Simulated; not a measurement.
# Cu2Te: one candidate structure

Where does Cu2Te go from the start given, Li2Pt type (P6/mmm, No. 191)?

Program: an electronic-structure code. Level of theory: DFT PBE, scalar-relativistic, plane waves, PAW. These are calculated values, not measurements.

**What is known from experiment.**

For hexagonal copper telluride, the pattern of annealed pellets was matched to a reference diffraction card in $P6/mmm$, whose cell measures 0.722 nm along $c$ and 0.833 nm along $a$ [2]. This $a$ is about twice that of the simple Nowotny cell (roughly 0.42 nm), so it describes an in-plane superstructure. STM on a cleaved, Cu-deficient single crystal (average Cu/Te about 1.82) shows (001) steps of about 0.73 nm, consistent with $c$ [1]; the two values agree to about 1%.

XPS on such a crystal places Cu $2p_{3/2}$ at 932.2 eV and Cu $2p_{1/2}$ at 952.0 eV, as in Cu(I) chalcogenides [1]. Core-hole relaxation separates these energies from ground-state eigenvalues, but largely cancels in the 19.8 eV spin-orbit splitting.

ARPES with 21.2 eV photons finds the top of the deep $\varepsilon$ hole band about 0.6 eV below the Fermi level, at surface $\Gamma$ and $k_z \approx \pi/5$ to $2\pi/5$ [1]. The crystal holds $4\times10^{21}$ holes per cm$^3$ at 14 K [1], which brings the band closer to the Fermi level than in stoichiometric Cu$_2$Te.

Sources

[1] "Measurement of Electronic Structure and Surface Reconstruction in the Superionic Cu2-xTe" (2021, arXiv:2105.11375)
[2] "Synergistic effect of band convergence and carrier transport on enhancing the thermoelectric performance of Ga doped Cu2Te at medium temperatures" (2019, doi:10.1038/s41598-019-43911-2)

The runs below aren't set against these values.

## Step 1: The structure to begin with

The structure is hexagonal, space group P6/mmm (No. 191). The conventional cell has a = 5.000 Å, b = 5.000 Å, c = 3.178 Å, α = 90.00°, β = 90.00°, γ = 120.00°. Cu (site symmetry -6m2) has 5 Cu at 2.89 to 3.18 Å and 6 Te at 3.30 Å as nearest neighbours. Te (site symmetry 6/mmm) is surrounded by 2 Te at 3.18 Å and 12 Cu at 3.30 Å.

Structure file:

```
CELL_PARAMETERS angstrom
5.00007 0.00000 0.00000
-2.50003 4.33019 0.00000
0.00000 0.00000 3.17850
ATOMIC_POSITIONS crystal
Cu 0.33333 0.66667 0.50000
Cu 0.66667 0.33333 0.50000
Te 0.00000 0.00000 0.00000
```

## Step 2: Probe: one point at the start

Input file input.yaml:

```yaml
crystal:
  lattice:
    - [5.0000699631, 0.0, 0.0]
    - [-2.5000349815, 4.3301876088, 0.0]
    - [0.0, 0.0, 3.1784972271]
  atoms:
    - { symbol: Cu, position: [0.3333333333, 0.6666666667, 0.5] }
    - { symbol: Cu, position: [0.6666666667, 0.3333333333, 0.5] }
    - { symbol: Te, position: [0.0, 0.0, 0.0] }
basis:
  ecutwfc: 420
kpoints:
  mp_grid: { grid: [6, 6, 6] }
hamiltonian:
  xc: pbe
scf:
  occupations: { method: gaussian, width: 0.1 }
  lower_state_search: "off"
output:
  forces: true
  stress: true
  eigenvalues: true
```

Command:

```console
> dft run input.yaml --threads 1 --pin off --max-ram 2560MiB --backend cpu --events-out ev --progress --plain --runs-dir out
```

What it wrote, cut to the lines that bear on the results:

```text
Warning: RAYON_NUM_THREADS=1 ignored (pool sized by the plan → 1); use --threads N
[...]
Pseudopotentials: kind: paw
Pseudopotential: Cu, paw, valence charge 19, recommended cutoff 420 eV (normal), Cu.paw
Pseudopotential: Te, paw, valence charge 16, recommended cutoff 420 eV (normal), Te.paw
Functional definition: PBE
[...]
Crystal: 3 atoms, lattice volume = 68.818 Å³
Basis set: ecut = 420 eV, 1349 PW (Γ), exchange–correlation on 72×72×48 points (8 copies of the dense FFT grid, shifted against one another)
Bands: 33, of which v1, the nominal top of the filled ones, is band 27 counted from 1 (26 counted from 0)
Symmetry: 24 space group operations
Space group: P6/mmm (ITA 191), of the structure as read, at distance tolerance 4.1e-5 Å
k-points: 28 of 216
[...]
SCF iter   1: F=—  HF=-20228.273439 eV  |F-HF|=—  |Δ(HF+E_count)|=         —  Δρ=6.05e-3  dr2=2.60e-2  ethr=1.77e-3  ⟨swp⟩=6.0  Hψ=3592  notcnv=0
[...]
SCF iter   7: F=-20228.267214 eV  HF=-20228.267214 eV  |F-HF|=9.26e-9  |Δ(HF+E_count)|=   2.94e-7  Δρ=1.01e-5  dr2=5.66e-8  ethr=1.85e-10  ⟨swp⟩=8.8  Hψ=4285  notcnv=0
[...]
SCF converged after 7 iterations
Free energy (F): -20228.267214 eV
[...]
E sigma→0 (E₀):  -20228.263931 eV
Entropy (-TS):   -0.006567 eV (-2.189 meV/atom)
Fermi energy:    9.544857 eV
[...]
--- Forces (eV/Å), atoms counted from 1 ---
  atom   1  Cu    -0.00000000    -0.00000000     0.00000000
  atom   2  Cu     0.00000000     0.00000000     0.00000000
  atom   3  Te     0.00000000     0.00000000     0.00000000
[...]
--- Stress (GPa, compression-positive) ---
      -12.973966       0.000000       0.000000
        0.000000     -12.973966       0.000000
        0.000000       0.000000      -3.149873
  P = ⅓ Tr σ = -9.6993 GPa (-96.993 kbar)
--- Band table (eV; the first three rows and the last of 28) ---
[...]
```

It took 6.7 s on 1 thread of an x86-64 CPU, shared host; peak memory 0.39 GiB.

Read-out: pressure -9.7 GPa, largest force 0.00 eV/Å, gap on this mesh none (metal). With stress or forces this large, a rough relaxation on a coarse mesh goes ahead of the careful one.

## Step 3: Coarse relaxation

input.yaml, as its differences from that of step 2:

```diff
@@ -22 +22,6 @@
   eigenvalues: true
+relax:
+  adjacent_minimum: "off"
+  f_tol: 0.04
+  max_steps: 70
+  cell: { stress_tol: 0.4 }
```

Command:

```console
> dft run input.yaml --threads 1 --pin off --max-ram 2560MiB --backend cpu --events-out ev --progress --plain --runs-dir out
```

What it wrote:

```text
Warning: RAYON_NUM_THREADS=1 ignored (pool sized by the plan → 1); use --threads N
Engine: dft, x86_64-unknown-linux-gnu
[... 4 set-up lines as earlier in the session ...]
  parameter kappa = 0.804
  parameter beta = 0.06672455060314922
  exchange = pbe_x(kappa = kappa, mu = beta*pi^2/3)
  correlation = pbe_c(beta = beta)
Crystal: 3 atoms, lattice volume = 68.818 Å³
Basis set: ecut = 420 eV, 1349 PW (Γ), exchange–correlation on 72×72×48 points (8 copies of the dense FFT grid, shifted against one another)
Bands: 33, of which v1, the nominal top of the filled ones, is band 27 counted from 1 (26 counted from 0)
[... 2 set-up lines as earlier in the session ...]
k-points: 28 of 216
Non-local potential: Cu, projectors of the file, l = 0: 3, l = 1: 2, l = 2: 3, l = 3: 1
Non-local potential: Te, projectors of the file, l = 0: 2, l = 1: 2, l = 2: 2, l = 3: 2
PAW form: soft (Blöchl's): semilocal exchange-correlation on the pseudo side does not see the compensation charge
PAW one-centre angular grid: Cu, 590 points (default); XC on 64 Gauss nodes
PAW one-centre angular grid: Te, 590 points (default); XC on 64 Gauss nodes
Initial density: superposition of atomic densities (neutral atoms: chi_scale 0, normalization atom), corrected by the library's trained network
Initial wavefunctions: pseudopotential atomic-orbital guess
Functional: x = pbe(κ = 0.804, μ = 0.2195149727645171), c = pbe(β = 0.06672455060314922)
SCF iter   1: F=—  HF=-20228.273439 eV  |F-HF|=—  |Δ(HF+E_count)|=         —  Δρ=6.05e-3  dr2=2.60e-2  ethr=1.77e-3  ⟨swp⟩=6.0  Hψ=3592  notcnv=0
preconditioner: auto → Kerker (q_TF=auto, 2.620 Å⁻¹)  [metal: Δε(μ)=0.052 eV  Ē_g=7.124 eV  σ=0.100 eV  W_gap=0.27  n_scr=26 (ndim 8)  ℏωp=23.7 eV  f_vac=0.000  D(μ)=1.18/eV (n_scr^D=6)]
SCF iter   2: F=—  HF=-20228.269158 eV  |F-HF|=—  |Δ(HF+E_count)|=   4.28e-3  Δρ=2.47e-3  dr2=6.49e-3  ethr=4.81e-5  ⟨swp⟩=2.1  Hψ=1423  notcnv=0
SCF iter   3: F=—  HF=-20228.267570 eV  |F-HF|=—  |Δ(HF+E_count)|=   1.59e-3  Δρ=1.63e-3  dr2=1.98e-3  ethr=1.20e-5  ⟨swp⟩=2.5  Hψ=1217  notcnv=0
SCF iter   4: F=—  HF=-20228.267192 eV  |F-HF|=—  |Δ(HF+E_count)|=   3.78e-4  Δρ=3.20e-4  dr2=4.79e-5  ethr=3.66e-6  ⟨swp⟩=2.0  Hψ=1203  notcnv=0
SCF iter   5: F=—  HF=-20228.267212 eV  |F-HF|=—  |Δ(HF+E_count)|=   1.98e-5  Δρ=5.22e-5  dr2=1.39e-6  ethr=8.88e-8  ⟨swp⟩=2.0  Hψ=1383  notcnv=0
SCF iter   6: F=—  HF=-20228.267214 eV  |F-HF|=—  |Δ(HF+E_count)|=   2.14e-6  Δρ=2.19e-5  dr2=2.57e-7  ethr=2.57e-9  ⟨swp⟩=2.0  Hψ=1502  notcnv=0
SCF iter   7: F=-20228.267214 eV  HF=-20228.267214 eV  |F-HF|=9.26e-9  |Δ(HF+E_count)|=   2.94e-7  Δρ=1.01e-5  dr2=5.66e-8  ethr=1.85e-10  ⟨swp⟩=8.8  Hψ=4269  notcnv=0
SCF 1 converged in 7 iterations: F = -20228.267214 eV  dr2 = 5.66e-8
relax step   1: F+E_penalty+E_count = -20228.26721443 eV  Δ(F+E_penalty+E_count) = +0.000e0 eV  max|allowed force component| = 1.141e-16 eV/Å  Δτ_max = 0.0000 Å  P = -9.699 GPa  Ω = 68.818 Å³  (7 SCF iters, dr2 threshold 1.00e-7 eV, accepted)
Crystal: 3 atoms, lattice volume = 61.707 Å³
Basis set: ecut = 420 eV, 1217 PW (Γ), exchange–correlation on 72×72×48 points (8 copies of the dense FFT grid, shifted against one another)
Initial density: handed on by an earlier stage of this run
Initial wavefunctions: those handed on with the density
iter 1 solved again at ethr=2.67e-4 eV; its pass at ethr=3.10e-3 eV (dr2=1.44e-1 eV) is discarded
SCF iter   1: F=—  HF=-20228.809258 eV  |F-HF|=—  |Δ(HF+E_count)|=         —  Δρ=1.93e-2  dr2=1.44e-1  ethr=2.67e-4  ⟨swp⟩=1.2  Hψ=5019  notcnv=0
preconditioner: auto → Kerker (q_TF=auto, 2.668 Å⁻¹)  [metal: Δε(μ)=0.029 eV  Ē_g=7.588 eV  σ=0.100 eV  W_gap=0.16  n_scr=26 (ndim 8)  ℏωp=25.0 eV  f_vac=0.000  D(μ)=1.30/eV (n_scr^D=6)]
SCF iter   2: F=—  HF=-20228.787337 eV  |F-HF|=—  |Δ(HF+E_count)|=   2.19e-2  Δρ=3.95e-3  dr2=9.51e-3  ethr=2.67e-4  ⟨swp⟩=2.0  Hψ=1380  notcnv=0
SCF iter   3: F=—  HF=-20228.784194 eV  |F-HF|=—  |Δ(HF+E_count)|=   3.14e-3  Δρ=3.00e-3  dr2=5.07e-3  ethr=1.76e-5  ⟨swp⟩=2.1  Hψ=1653  notcnv=0
SCF iter   4: F=—  HF=-20228.783222 eV  |F-HF|=—  |Δ(HF+E_count)|=   9.73e-4  Δρ=6.43e-4  dr2=2.57e-4  ethr=9.39e-6  ⟨swp⟩=2.1  Hψ=1118  notcnv=0
SCF iter   5: F=—  HF=-20228.783326 eV  |F-HF|=—  |Δ(HF+E_count)|=   1.04e-4  Δρ=1.90e-4  dr2=2.67e-5  ethr=4.76e-7  ⟨swp⟩=2.0  Hψ=1304  notcnv=0
SCF iter   6: F=—  HF=-20228.783328 eV  |F-HF|=—  |Δ(HF+E_count)|=   1.90e-6  Δρ=4.14e-5  dr2=1.79e-6  ethr=4.94e-8  ⟨swp⟩=3.0  Hψ=1707  notcnv=0
SCF iter   7: F=-20228.783328 eV  HF=-20228.783328 eV  |F-HF|=8.60e-9  |Δ(HF+E_count)|=   2.19e-7  Δρ=1.15e-5  dr2=7.88e-8  ethr=5.56e-10  ⟨swp⟩=7.7  Hψ=4507  notcnv=0
SCF 2 converged in 7 iterations: F = -20228.783328 eV  dr2 = 7.88e-8
relax step   2: F+E_penalty+E_count = -20228.78332753 eV  Δ(F+E_penalty+E_count) = -5.161e-1 eV  max|allowed force component| = 9.869e-17 eV/Å  Δτ_max = 0.0000 Å  P = -7.232 GPa  Ω = 61.707 Å³  energy of the carried Pulay correction = +2.376e-3 eV  (7 SCF iters, dr2 threshold 3.00e-7 eV, accepted)
Crystal: 3 atoms, lattice volume = 56.381 Å³
Basis set: ecut = 420 eV, 1085 PW (Γ), exchange–correlation on 72×72×48 points (8 copies of the dense FFT grid, shifted against one another)
iter 1 solved again at ethr=1.83e-4 eV; its pass at ethr=3.10e-3 eV (dr2=9.88e-2 eV) is discarded
SCF iter   1: F=—  HF=-20229.207172 eV  |F-HF|=—  |Δ(HF+E_count)|=         —  Δρ=1.63e-2  dr2=9.83e-2  ethr=1.83e-4  ⟨swp⟩=1.0  Hψ=5188  notcnv=0
preconditioner: auto → Kerker (q_TF=auto, 2.709 Å⁻¹)  [metal: Δε(μ)=0.049 eV  Ē_g=8.125 eV  σ=0.100 eV  W_gap=0.27  n_scr=20 (ndim 8)  ℏωp=26.2 eV  f_vac=0.000  D(μ)=0.86/eV (n_scr^D=6)]
SCF iter   2: F=—  HF=-20229.191923 eV  |F-HF|=—  |Δ(HF+E_count)|=   1.52e-2  Δρ=3.42e-3  dr2=6.77e-3  ethr=1.82e-4  ⟨swp⟩=2.0  Hψ=1379  notcnv=0
SCF iter   3: F=—  HF=-20229.189571 eV  |F-HF|=—  |Δ(HF+E_count)|=   2.35e-3  Δρ=2.58e-3  dr2=3.76e-3  ethr=1.25e-5  ⟨swp⟩=2.0  Hψ=1503  notcnv=0
SCF iter   4: F=—  HF=-20229.188974 eV  |F-HF|=—  |Δ(HF+E_count)|=   5.97e-4  Δρ=6.21e-4  dr2=2.31e-4  ethr=6.97e-6  ⟨swp⟩=2.0  Hψ=1175  notcnv=0
SCF iter   5: F=—  HF=-20229.189045 eV  |F-HF|=—  |Δ(HF+E_count)|=   7.12e-5  Δρ=1.48e-4  dr2=2.19e-5  ethr=4.27e-7  ⟨swp⟩=2.0  Hψ=1464  notcnv=0
SCF iter   6: F=—  HF=-20229.189047 eV  |F-HF|=—  |Δ(HF+E_count)|=   1.58e-6  Δρ=4.53e-5  dr2=2.03e-6  ethr=4.05e-8  ⟨swp⟩=2.0  Hψ=1240  notcnv=0
SCF iter   7: F=-20229.189046 eV  HF=-20229.189046 eV  |F-HF|=7.14e-8  |Δ(HF+E_count)|=   4.10e-7  Δρ=1.63e-5  dr2=2.11e-7  ethr=5.56e-10  ⟨swp⟩=7.4  Hψ=4568  notcnv=0
SCF 3 converged in 7 iterations: F = -20229.189046 eV  dr2 = 2.11e-7
relax step   3: F+E_penalty+E_count = -20229.18904643 eV  Δ(F+E_penalty+E_count) = -4.057e-1 eV  max|allowed force component| = 4.318e-17 eV/Å  Δτ_max = 0.0000 Å  P = -3.260 GPa  Ω = 56.381 Å³  energy of the carried Pulay correction = +4.327e-3 eV  (7 SCF iters, dr2 threshold 3.00e-7 eV, accepted)
[... 13 lines left out ...]
relax step   4: F+E_penalty+E_count = -20229.40438402 eV  Δ(F+E_penalty+E_count) = -2.153e-1 eV  max|allowed force component| = 7.093e-17 eV/Å  Δτ_max = 0.0000 Å  P = +1.496 GPa  Ω = 52.701 Å³  energy of the carried Pulay correction = +5.765e-3 eV  (7 SCF iters, dr2 threshold 3.00e-7 eV, accepted)
[... 12 lines left out ...]
relax step   5: F+E_penalty+E_count = -20229.44585547 eV  Δ(F+E_penalty+E_count) = -4.147e-2 eV  max|allowed force component| = 5.551e-17 eV/Å  Δτ_max = 0.0000 Å  P = +0.085 GPa  Ω = 53.600 Å³  energy of the carried Pulay correction = +5.390e-3 eV  (7 SCF iters, dr2 threshold 3.00e-7 eV, accepted)
[... 12 lines left out ...]
relax step   6: F+E_penalty+E_count = -20229.46281234 eV  Δ(F+E_penalty+E_count) = -1.696e-2 eV  max|allowed force component| = 1.234e-17 eV/Å  Δτ_max = 0.0000 Å  P = +0.401 GPa  Ω = 53.412 Å³  energy of the carried Pulay correction = +5.449e-3 eV  (7 SCF iters, dr2 threshold 3.00e-7 eV, accepted)
[... 11 lines left out ...]
relax step   7: F+E_penalty+E_count = -20229.46492464 eV  Δ(F+E_penalty+E_count) = -2.112e-3 eV  max|allowed force component| = 1.388e-17 eV/Å  Δτ_max = 0.0000 Å  P = +0.012 GPa  Ω = 53.660 Å³  energy of the carried Pulay correction = +5.353e-3 eV  (6 SCF iters, dr2 threshold 3.00e-7 eV, accepted)
Basis set: ecut = 420 eV, 1025 PW (Γ), exchange–correlation on 60×60×48 points (8 copies of the dense FFT grid, shifted against one another)
Initial wavefunctions: pseudopotential atomic-orbital guess (no wavefunctions were taken with the density)
iter 1 solved again at ethr=6.69e-8 eV; its pass at ethr=3.10e-3 eV (dr2=3.61e-5 eV) is discarded
SCF iter   1: F=—  HF=-20229.457586 eV  |F-HF|=—  |Δ(HF+E_count)|=         —  Δρ=1.45e-3  dr2=4.24e-5  ethr=6.69e-8  ⟨swp⟩=3.9  Hψ=6049  notcnv=0
preconditioner: auto → Kerker (q_TF=auto, 2.731 Å⁻¹)  [metal: Δε(μ)=0.008 eV  Ē_g=8.649 eV  σ=0.100 eV  W_gap=0.04  n_scr=20 (ndim 8)  ℏωp=26.8 eV  f_vac=0.000  D(μ)=2.69/eV (n_scr^D=20)]
SCF iter   2: F=—  HF=-20229.462289 eV  |F-HF|=—  |Δ(HF+E_count)|=   4.70e-3  Δρ=9.40e-4  dr2=1.18e-4  ethr=6.69e-8  ⟨swp⟩=2.0  Hψ=1684  notcnv=0
SCF iter   3: F=—  HF=-20229.463839 eV  |F-HF|=—  |Δ(HF+E_count)|=   1.55e-3  Δρ=2.53e-4  dr2=8.50e-6  ethr=6.69e-8  ⟨swp⟩=2.0  Hψ=1254  notcnv=0
SCF iter   4: F=—  HF=-20229.463952 eV  |F-HF|=—  |Δ(HF+E_count)|=   1.13e-4  Δρ=1.99e-5  dr2=2.66e-7  ethr=1.57e-8  ⟨swp⟩=2.0  Hψ=1290  notcnv=0
SCF iter   5: F=—  HF=-20229.463948 eV  |F-HF|=—  |Δ(HF+E_count)|=   3.16e-6  Δρ=7.83e-6  dr2=4.89e-8  ethr=4.93e-10  ⟨swp⟩=2.0  Hψ=1674  notcnv=0
SCF iter   6: F=—  HF=-20229.463948 eV  |F-HF|=—  |Δ(HF+E_count)|=   5.71e-9  Δρ=3.51e-6  dr2=1.20e-8  ethr=9.06e-11  ⟨swp⟩=2.2  Hψ=1536  notcnv=0
SCF iter   7: F=—  HF=-20229.463948 eV  |F-HF|=—  |Δ(HF+E_count)|=  2.36e-10  Δρ=1.52e-6  dr2=2.21e-9  ethr=2.21e-11  ⟨swp⟩=2.6  Hψ=1341  notcnv=0
SCF iter   8: F=-20229.463948 eV  HF=-20229.463948 eV  |F-HF|=2.18e-11  |Δ(HF+E_count)|=  3.97e-10  Δρ=3.32e-7  dr2=7.99e-11  ethr=3.56e-12  ⟨swp⟩=4.1  Hψ=3112  notcnv=0
SCF 8 converged in 8 iterations: F = -20229.463948 eV  dr2 = 7.99e-11
relax step   8: F+E_penalty+E_count = -20229.46394848 eV  Δ(F+E_penalty+E_count) = +9.762e-4 eV  max|allowed force component| = 1.156e-17 eV/Å  Δτ_max = 0.0000 Å  P = +0.163 GPa  Ω = 53.660 Å³  stress off target by 3.92e-1 GPa  SCF on the basis re-selected at this cell (its energy is not comparable with the rows above)  (8 SCF iters)
basis re-selected at this cell: Δ(F+E_penalty+E_count) = +9.762e-4 eV, ΔP = +0.150 GPa vs the last step (what re-selecting the basis moved, of the pressure what is left beyond the Pulay correction that the steps carried, after the strain that the cell walked since its last selection, with what the two solves' SCF thresholds leave and, on support functions, any second-order correction that the steps lacked; it is no measure of the basis error at this ecutwfc). The dense FFT grid was sized anew with the basis: this SCF ran on 30×30×24 points, the steps before it on 36×36×24, so part of this shift can come from that change (see relax.cell in the input reference). This SCF's stress stands 3.92e-1 GPa from its target on what of the cell is left free (relax.cell.stress_tol is 4.00e-1 GPa) and its largest allowed force component is 1.16e-17 eV/Å (relax.f_tol is 4.00e-2 eV/Å): within both
SCF converged after 8 iterations
Free energy (F): -20229.463948 eV
Harris-Foulkes:  -20229.463948 eV  (|F-HF|=2.18e-11)
Internal energy: -20229.450495 eV  (E = F + TS)
E sigma→0 (E₀):  -20229.457222 eV
Entropy (-TS):   -0.013454 eV (-4.485 meV/atom)
Fermi energy:    13.650504 eV
--- Per-component energies (eV) ---
  E_band       = -1032.357686
  E_kinetic    = 780.756436
  E_local      = -10578.376963  (includes V_loc(G=0)·N_el)
  E_nonlocal   = 482.158209
  E_hartree    = 4960.218437
  E_xc         = -301.267121
  E_vxc        = -332.426920  (∫ρ·V_xc dr)
  E_paw        = -7999.588963  (= ΣΔE_a)
  E_vpaw       = -1304.906302  (= ΣTr[D̂ρ^β])
  E_aug_tail   = 0.000398  (compensation charges beyond the density's cutoff)
  E_ewald      = -7573.350928
  E_smearing   = -0.013454  (= −TS)
  E_closure    = 0.000000  (closes the sum)
  Σ components = -20229.463948   (vs F -20229.463948, Δ=0.00e0)
--- Forces (eV/Å), atoms counted from 1 ---
  atom   1  Cu     0.00000000     0.00000000    -0.00000000
  atom   2  Cu    -0.00000000    -0.00000000     0.00000000
  atom   3  Te    -0.00000000     0.00000000     0.00000000
  max |Σ_I F_I| component: 2.31e-18 eV/Å
--- Stress (GPa, compression-positive) ---
        0.047711       0.000000       0.000000
       -0.000000       0.047711       0.000000
        0.000000       0.000000       0.392125
  P = ⅓ Tr σ = 0.1625 GPa (1.625 kbar)
--- Band table (eV; the first three rows and the last of 28) ---
  k-point 0: bands = ["-98.9492", "-98.9326", "-56.4083", "-56.4083", "-56.3301", "-56.3301", "-56.2656", "-56.2499", "-23.9214", "-23.8867", "-23.8867", "-23.8360", "-23.8360", "0.4434", "9.5883", "9.5883", "9.8731", "10.4439", "10.4439", "10.5590", "10.5590", "11.1169", "11.3152", "11.3152", "12.2130", "12.3335", "13.3069", "13.3069", "16.6309", "16.6309", "18.6428", "19.2467", "22.9511"]
  k-point 1: bands = ["-98.9492", "-98.9326", "-56.4083", "-56.4083", "-56.3301", "-56.3301", "-56.2658", "-56.2500", "-23.9173", "-23.8878", "-23.8878", "-23.8359", "-23.8359", "0.7080", "8.9646", "9.7317", "9.7317", "10.4167", "10.4167", "10.5296", "10.5296", "10.9930", "11.2125", "11.2192", "11.2192", "13.4108", "13.4108", "13.6557", "16.9921", "16.9921", "19.4050", "20.1154", "21.6480"]
  k-point 2: bands = ["-98.9492", "-98.9326", "-56.4082", "-56.4082", "-56.3301", "-56.3301", "-56.2661", "-56.2503", "-23.9090", "-23.8900", "-23.8900", "-23.8358", "-23.8358", "1.3974", "6.9096", "10.0979", "10.0979", "10.3321", "10.3321", "10.5085", "10.5085", "10.9139", "10.9584", "10.9584", "11.4116", "13.6504", "13.6504", "14.7835", "17.9472", "17.9472", "18.5380", "19.8814", "20.8380"]
  k-point 27: bands = ["-98.9409", "-98.9409", "-56.4161", "-56.3692", "-56.3692", "-56.3222", "-56.2583", "-56.2583", "-23.9035", "-23.8917", "-23.8917", "-23.8343", "-23.8343", "2.6661", "7.8054", "8.9032", "8.9032", "9.9250", "9.9250", "10.4269", "10.7185", "11.3170", "11.3170", "11.4789", "11.8897", "12.1438", "12.1438", "12.2492", "12.2492", "20.0937", "20.0937", "21.3051", "24.0586"]
--- Relaxed structure (7 steps of the walk, 7 accepted, 1 SCFs on fresh bases) ---
  F+E_penalty+E_count = -20229.46394848 eV   max|allowed force component| = 1.156e-17 eV/Å   (the final SCF, on the basis selected at the relaxed cell)
  cell:  # Å, volume = 53.6598 Å³
    - [4.161037744460251, -2.4023489413049178e-11, 0.0]
    - [-2.0805188722093204, 3.60356439282049, 0.0]
    - [0.0, 0.0, 3.578613137962564]
  atoms:
    - { symbol: Cu, position: [0.33333333333333326, 0.6666666666666665, 0.5] }
    - { symbol: Cu, position: [0.6666666666666667, 0.33333333333333326, 0.5] }
    - { symbol: Te, position: [-1.47737228087629e-35, 5.497829698287752e-35, 0.0] }
```

Run time: 59 s. Hardware: 1 thread of an x86-64 CPU, shared host; peak memory 0.41 GiB.

Step by step:

```csv
step,E - E(step 1) (eV/cell),largest force component (eV/Å),pressure (GPa),volume (Å³)
1,0.0000,0.0000,-9.70,68.82
2,-0.5161,0.0000,-7.23,61.71
3,-0.9218,0.0000,-3.26,56.38
4,-1.1372,0.0000,1.50,52.70
5,-1.1786,0.0000,0.08,53.60
6,-1.1956,0.0000,0.40,53.41
7,-1.1977,0.0000,0.01,53.66
8,-1.1967,0.0000,0.16,53.66
```

Step 1 is the start. Step 8 repeats the geometry before it on a plane-wave basis chosen anew for that cell, so its energy need not be comparable with the rows above.

|  | before | after | change |
| --- | --- | --- | --- |
| a (Å) | 5.000 | 4.161 | -16.8 % |
| b (Å) | 5.000 | 4.161 | -16.8 % |
| c (Å) | 3.178 | 3.579 | +12.6 % |
| volume (Å³/atom) | 22.94 | 17.89 | -22.0 % |
| shortest distance (Å) | 2.887 | 2.402 | -16.8 % |
| space group (0.01 Å) | P6/mmm | P6/mmm | same |

The run keeps the 24 symmetry operations of the start, so it could not have lowered the symmetry.

(Continued in part 2 of 2.)
